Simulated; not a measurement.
**C on a Al(001) slab cut from the P6_3/mmc phase: a line through an energy map**

Aim: follow the energy of C on a Al(001) slab cut from the P6_3/mmc phase (8 atoms of substrate and one adsorbate in a 1 × 1 cell) along one coordinate, position of C9 along the long diagonal of the hexagonal surface cell, from above Al8, with the other held at height of C9 above the plane of Al8 = 2.13 Å.

Program: an electronic-structure code. Level of theory: DFT PBE, scalar-relativistic, plane waves, PAW. These are calculated values, not measurements.

30 further runs of the same task are left out: 30 set aside as unsound or not needed.

**1. The starting structure**

It takes space group P3m1 (No. 156, trigonal). The conventional cell has a = 2.854 Å, b = 2.854 Å, c = 33.476 Å, α = 90.00°, β = 90.00°, γ = 120.00°. Al (site symmetry 3m) has 9 Al at 2.85 to 2.87 Å as nearest neighbours. Around Al (site symmetry 3m) lie 12 Al at 2.85 to 2.87 Å. Around Al (site symmetry 3m) lie 12 Al at 2.85 to 2.88 Å. Around Al (site symmetry 3m) lie 12 Al at 2.85 to 2.91 Å. Al (site symmetry 3m) is surrounded by 1 C at 2.13 Å. Only part of the 9 independent sites is listed.

Coordinates:

```
Al C
1.0
     2.85432    0.00000    0.00000
    -1.42716    2.47192    0.00000
     0.00000    0.00000   33.47606
Al C
8 1
Cartesian
  0.0000 1.6479 4.0000
  0.0000 0.0000 6.3458
  1.4272 0.8240 8.6916
  0.0000 0.0000 11.0374
  0.0000 1.6479 13.3643
  0.0000 0.0000 15.7222
  1.4272 0.8240 18.0804
  0.0000 0.0000 20.4761
  0.0000 0.0000 22.6061
```

This is the geometry of the first run shown, built on a cell relaxed beforehand with the same method.

**2. Plan of the line**

Atoms count from 1 in the order of the input.

C is moved along a line over the surface and along the normal, above a rigid substrate.

The axes are (1) position of C9 along the long diagonal of the hexagonal surface cell, from above Al8: 9 values from 0.00 to 4.39 Å, periodic; (2) height of C9 above the plane of Al8: 8 values from 0.63 to 3.73 Å.

Nothing else is relaxed. Points are written as (first, second).

**3. Point (0.00 Å, 2.13 Å)**

The cell repeats along c, and a dipole correction in the vacuum removes the field between the copies.

Input file input.yaml:

```yaml
crystal:
  lattice:
    - [2.854322333, 0.0, 0.0]
    - [-1.4271611665, 2.471915651, 0.0]
    - [0.0, 0.0, 33.4760593533]
  atoms:
    - { symbol: Al, position: [0.3333333333, 0.6666666667, 0.119488377] }
    - { symbol: Al, position: [0.0, 0.0, 0.1895622803] }
    - { symbol: Al, position: [0.6666666667, 0.3333333333, 0.2596361837] }
    - { symbol: Al, position: [0.0, 0.0, 0.3297100869] }
    - { symbol: Al, position: [0.3333333333, 0.6666666667, 0.3992195594] }
    - { symbol: Al, position: [0.0, 0.0, 0.469653648] }
    - { symbol: Al, position: [0.6666666667, 0.3333333333, 0.540099681] }
    - { symbol: Al, position: [0.0, 0.0, 0.6116627748] }
    - { symbol: C, position: [0.0, 0.0, 0.6752903355] }
basis:
  ecutwfc: 420
kpoints:
  mp_grid: { grid: [9, 9, 1] }
hamiltonian:
  xc: pbe
scf:
  occupations: { method: gaussian, width: 0.1 }
output:
  forces: true
  eigenvalues: true
efield:
  axis: 3
  dipole_correction: true
  ramp_width: 0.04
```

Run with:

```sh
dft run input.yaml --threads 1 --pin off --max-ram 3072MiB --backend cpu --events-out ev --progress --plain --runs-dir out
```

Output, cut to the lines that bear on the results:

```text
Warning: RAYON_NUM_THREADS=1 ignored (pool sized by the plan → 1); use --threads N
[...]
Pseudopotentials: kind: paw
Pseudopotential: Al, paw, valence charge 3, recommended cutoff 420 eV (normal), Al.paw
Pseudopotential: C, paw, valence charge 4, recommended cutoff 420 eV (normal), C.paw
Functional definition: PBE
[...]
Crystal: 9 atoms, lattice volume = 236.195 Å³
Basis set: ecut = 420 eV, 4623 PW (Γ), exchange–correlation on 40×40×450 points (8 copies of the dense FFT grid, shifted against one another)
Bands: 23, of which v1, the nominal top of the filled ones, is band 14 counted from 1 (13 counted from 0)
Symmetry: 6 space group operations
Space group: P3m1 (ITA 156), of the structure as read, at distance tolerance 6.2e-5 Å
k-points: 12 of 81 (time reversal used)
[...]
SCF iter   1: F=—  HF=-4545.267544 eV  |F-HF|=—  |Δ(HF+E_count)|=         —  Δρ=1.60e-2  dr2=1.96e1  ethr=1.77e-3  p=-0.142 e·Å  D=-1.09e-1 V/Å  ΔV_dip=3.63 eV  dr2_dipole=1.63e1  V_vac-E_F(+/−)=7.48/3.84 eV  ⟨swp⟩=12.2  Hψ=2205  notcnv=0
[...]
SCF iter  10: F=-4545.102083 eV  HF=-4545.102083 eV  |F-HF|=8.58e-8  |Δ(HF+E_count)|=   3.99e-8  Δρ=7.30e-7  dr2=4.76e-8  ethr=3.57e-10  p=-0.120 e·Å  D=-9.20e-2 V/Å  ΔV_dip=3.08 eV  dr2_dipole=4.47e-8  V_vac-E_F(+/−)=7.22/4.14 eV  ⟨swp⟩=5.6  Hψ=1087  notcnv=0
[...]
SCF converged after 10 iterations
Free energy (F): -4545.102083 eV
[...]
E sigma→0 (E₀):  -4545.089524 eV
Entropy (-TS):   -0.025118 eV (-2.791 meV/atom)
Fermi energy:    2.367490 eV
Dipole field:    D = -0.092279 V/Å  (p = -0.120451 e·Å, saw-weighted, corrected)
Work function:   Φ+ = 7.2234 eV   Φ− = 4.1342 eV
Levels:          The Fermi level and band energies are counted from a zero that moves with the ramp; work functions are not
[...]
--- Forces (eV/Å), atoms counted from 1 ---
  atom   1  Al     0.00000000     0.00000000    -0.12704358
  atom   2  Al     0.00000000    -0.00000000     0.00903342
  atom   3  Al     0.00000000    -0.00000000     0.03424679
  atom   4  Al     0.00000000     0.00000000    -0.03668045
  atom   5  Al    -0.00000000     0.00000000     0.16262352
  atom   6  Al     0.00000000    -0.00000000    -0.08415396
  atom   7  Al     0.00000000    -0.00000000     0.15364881
  atom   8  Al     0.00000000     0.00000000     1.01845281
[...]
--- Band table (eV; the first three rows and the last of 12) ---
  k-point 0: bands = ["-8.6486", "-8.5147", "-8.2108", "-7.7227", "-7.0092", "-6.1781", "-5.1628", "-4.0134", "-2.6918", "-1.3867", "0.0360", "1.3734", "2.8268", "4.4168", "5.7994", "5.7994", "5.8559", "6.8560", "7.9685", "9.0937", "9.3705", "10.6007", "11.2670"]
[...]
```

Run time: 7.4 s. Hardware: 1 thread of Arm Neoverse V1, shared host; peak memory 0.36 GiB.

This gives work function 7.22 eV (top face), 4.13 eV (bottom face); dipole along +c -0.120 e·Å per cell.

**4. Grid point (0.55 Å, 2.13 Å)**

input.yaml: that of step 3 with these lines changed.

```diff
@@ -14,3 +14,3 @@
     - { symbol: Al, position: [0.0, 0.0, 0.6116627748] }
-    - { symbol: C, position: [0.0, 0.0, 0.6752903355] }
+    - { symbol: C, position: [0.1111111111, -0.1111111111, 0.6752903355] }
 basis:
```

Run with:

```sh
dft run input.yaml --threads 1 --pin off --max-ram 3072MiB --backend cpu --events-out ev --progress --plain --runs-dir out
```

Output, cut to the lines that bear on the results:

```text
Warning: RAYON_NUM_THREADS=1 ignored (pool sized by the plan → 1); use --threads N
[...]
[... 4 set-up lines as earlier in the session ...]
[...]
Crystal: 9 atoms, lattice volume = 236.195 Å³
Basis set: ecut = 420 eV, 4623 PW (Γ), exchange–correlation on 40×40×450 points (8 copies of the dense FFT grid, shifted against one another)
Bands: 23, of which v1, the nominal top of the filled ones, is band 14 counted from 1 (13 counted from 0)
Symmetry: 2 space group operations
Space group: Cm (ITA 8), of the structure as read, at distance tolerance 6.2e-5 Å
k-points: 25 of 81 (time reversal used)
[...]
SCF converged after 8 iterations
Free energy (F): -4545.120372 eV
[...]
E sigma→0 (E₀):  -4545.107784 eV
Entropy (-TS):   -0.025176 eV (-2.797 meV/atom)
Fermi energy:    2.414759 eV
Dipole field:    D = -0.087104 V/Å  (p = -0.113697 e·Å, saw-weighted, corrected)
Work function:   Φ+ = 7.0452 eV   Φ− = 4.1292 eV
Levels:          The Fermi level and band energies are counted from a zero that moves with the ramp; work functions are not
[...]
--- Forces (eV/Å), atoms counted from 1 ---
  atom   1  Al     0.00009905    -0.00005719    -0.12455745
  atom   2  Al     0.00793865    -0.00458338     0.01069038
  atom   3  Al     0.00082208    -0.00047463     0.02978116
  atom   4  Al     0.01042748    -0.00602031    -0.04405468
  atom   5  Al    -0.00467036     0.00269644     0.16409557
  atom   6  Al    -0.01567129     0.00904782    -0.09014805
  atom   7  Al     0.01352425    -0.00780823     0.15208771
  atom   8  Al    -0.05049265     0.02915195     1.42831967
[...]
--- Band table (eV; the first three rows and the last of 25) ---
[... band rows left out ...]
[...]
```

It took 12 s on 1 thread of Arm Neoverse V1, shared host; peak memory 0.41 GiB.

This gives work function 7.05 eV (top face), 4.13 eV (bottom face); dipole along +c -0.114 e·Å per cell.

**5. Grid point (1.10 Å, 2.13 Å)**

input.yaml: that of step 4 with these lines changed.

```diff
@@ -14,3 +14,3 @@
     - { symbol: Al, position: [0.0, 0.0, 0.6116627748] }
-    - { symbol: C, position: [0.1111111111, -0.1111111111, 0.6752903355] }
+    - { symbol: C, position: [0.2222222222, -0.2222222222, 0.6752903355] }
 basis:
```

Run with:

```sh
dft run input.yaml --threads 1 --pin off --max-ram 3072MiB --backend cpu --events-out ev --progress --plain --runs-dir out
```

Output, cut to the lines that bear on the results:

```text
[...]
SCF converged after 8 iterations
Free energy (F): -4545.124566 eV
[...]
E sigma→0 (E₀):  -4545.113407 eV
Entropy (-TS):   -0.022319 eV (-2.480 meV/atom)
Fermi energy:    2.502095 eV
Dipole field:    D = -0.077585 V/Å  (p = -0.101271 e·Å, saw-weighted, corrected)
Work function:   Φ+ = 6.7118 eV   Φ− = 4.1146 eV
Levels:          The Fermi level and band energies are counted from a zero that moves with the ramp; work functions are not
[...]
--- Forces (eV/Å), atoms counted from 1 ---
  atom   1  Al    -0.00159878     0.00092306    -0.11205896
  atom   2  Al     0.00633014    -0.00365471     0.01040974
  atom   3  Al     0.00255697    -0.00147627     0.03436043
  atom   4  Al     0.00819157    -0.00472941    -0.06827124
  atom   5  Al    -0.00514963     0.00297314     0.16914345
  atom   6  Al    -0.00930629     0.00537299    -0.10579810
  atom   7  Al    -0.02225663     0.01284987     0.15858092
  atom   8  Al     0.04196478    -0.02422838     1.89269893
[...]
--- Band table (eV; the first three rows and the last of 25) ---
  k-point 0: bands = ["-8.5493", "-8.4263", "-8.1016", "-7.6071", "-6.8966", "-6.0723", "-5.0644", "-3.9229", "-2.6090", "-1.3093", "0.1382", "1.5268", "2.9909", "4.5491", "5.7372", "5.8145", "5.9621", "6.9408", "7.9915", "9.0861", "9.1048", "10.5426", "11.1208"]
[...]
```

Wall time 13 s (1 thread of Arm Neoverse V1, shared host); peak memory 0.41 GiB.

This gives work function 6.71 eV (top face), 4.11 eV (bottom face); dipole along +c -0.101 e·Å per cell.

**6. Grid point (1.65 Å, 2.13 Å)**

input.yaml: that of step 5 with these lines changed.

```diff
@@ -14,3 +14,3 @@
     - { symbol: Al, position: [0.0, 0.0, 0.6116627748] }
-    - { symbol: C, position: [0.2222222222, -0.2222222222, 0.6752903355] }
+    - { symbol: C, position: [0.3333333333, -0.3333333333, 0.6752903355] }
 basis:
```

Run with:

```sh
dft run input.yaml --threads 1 --pin off --max-ram 3072MiB --backend cpu --events-out ev --progress --plain --runs-dir out
```

Output, cut to the lines that bear on the results:

```text
Warning: RAYON_NUM_THREADS=1 ignored (pool sized by the plan → 1); use --threads N
[...]
[... 4 set-up lines as earlier in the session ...]
[...]
Crystal: 9 atoms, lattice volume = 236.195 Å³
Basis set: ecut = 420 eV, 4623 PW (Γ), exchange–correlation on 40×40×450 points (8 copies of the dense FFT grid, shifted against one another)
Bands: 23, of which v1, the nominal top of the filled ones, is band 14 counted from 1 (13 counted from 0)
[... 2 set-up lines as earlier in the session ...]
k-points: 12 of 81 (time reversal used)
[...]
SCF converged after 9 iterations
Free energy (F): -4545.116465 eV
[...]
E sigma→0 (E₀):  -4545.105688 eV
Entropy (-TS):   -0.021556 eV (-2.395 meV/atom)
Fermi energy:    2.539054 eV
Dipole field:    D = -0.073703 V/Å  (p = -0.096204 e·Å, saw-weighted, corrected)
Work function:   Φ+ = 6.5731 eV   Φ− = 4.1058 eV
Levels:          The Fermi level and band energies are counted from a zero that moves with the ramp; work functions are not
[...]
--- Forces (eV/Å), atoms counted from 1 ---
  atom   1  Al     0.00000000     0.00000000    -0.10304577
  atom   2  Al     0.00000000    -0.00000000     0.00950502
  atom   3  Al     0.00000000    -0.00000000     0.03608392
  atom   4  Al     0.00000000     0.00000000    -0.07778108
  atom   5  Al     0.00000000     0.00000000     0.17289505
  atom   6  Al     0.00000000    -0.00000000    -0.11611469
  atom   7  Al     0.00000000    -0.00000000     0.16363554
  atom   8  Al     0.00000000     0.00000000     1.98873457
[...]
--- Band table (eV; the first three rows and the last of 12) ---
[... band rows left out ...]
[...]
```

Run time: 6.5 s. Hardware: 1 thread of Arm Neoverse V1, shared host; peak memory 0.36 GiB.

Read from this run: work function 6.57 eV (top face), 4.11 eV (bottom face); dipole along +c -0.096 e·Å per cell.

**7. The run at (2.20 Å, 2.13 Å)**

input.yaml: that of step 6 with these lines changed.

```diff
@@ -14,3 +14,3 @@
     - { symbol: Al, position: [0.0, 0.0, 0.6116627748] }
-    - { symbol: C, position: [0.3333333333, -0.3333333333, 0.6752903355] }
+    - { symbol: C, position: [0.4444444444, -0.4444444444, 0.6752903355] }
 basis:
```

Run with:

```sh
dft run input.yaml --threads 1 --pin off --max-ram 3072MiB --backend cpu --events-out ev --progress --plain --runs-dir out
```

Output, cut to the lines that bear on the results:

```text
Warning: RAYON_NUM_THREADS=1 ignored (pool sized by the plan → 1); use --threads N
[...]
[... 4 set-up lines as earlier in the session ...]
[...]
Crystal: 9 atoms, lattice volume = 236.195 Å³
Basis set: ecut = 420 eV, 4623 PW (Γ), exchange–correlation on 40×40×450 points (8 copies of the dense FFT grid, shifted against one another)
Bands: 23, of which v1, the nominal top of the filled ones, is band 14 counted from 1 (13 counted from 0)
[... 2 set-up lines as earlier in the session ...]
k-points: 25 of 81 (time reversal used)
[...]
SCF converged after 8 iterations
Free energy (F): -4545.106462 eV
[...]
E sigma→0 (E₀):  -4545.094774 eV
Entropy (-TS):   -0.023375 eV (-2.597 meV/atom)
Fermi energy:    2.525910 eV
Dipole field:    D = -0.075387 V/Å  (p = -0.098403 e·Å, saw-weighted, corrected)
Work function:   Φ+ = 6.6301 eV   Φ− = 4.1064 eV
Levels:          The Fermi level and band energies are counted from a zero that moves with the ramp; work functions are not
[...]
--- Forces (eV/Å), atoms counted from 1 ---
  atom   1  Al     0.00103491    -0.00059750    -0.10480581
  atom   2  Al     0.00050477    -0.00029143     0.01174061
  atom   3  Al    -0.00719210     0.00415236     0.03198310
  atom   4  Al    -0.00228528     0.00131940    -0.06820182
  atom   5  Al     0.00306446    -0.00176926     0.16514266
  atom   6  Al     0.00294628    -0.00170104    -0.10764824
  atom   7  Al     0.07055100    -0.04073264     0.15620476
  atom   8  Al    -0.02310465     0.01333948     1.96316595
[...]
--- Band table (eV; the first three rows and the last of 25) ---
[... band rows left out ...]
[...]
```

Run time: 13 s. Hardware: 1 thread of Arm Neoverse V1, shared host; peak memory 0.41 GiB.

From the log: work function 6.63 eV (top face), 4.11 eV (bottom face); dipole along +c -0.098 e·Å per cell.

(Part 1 of 2 ends here.)
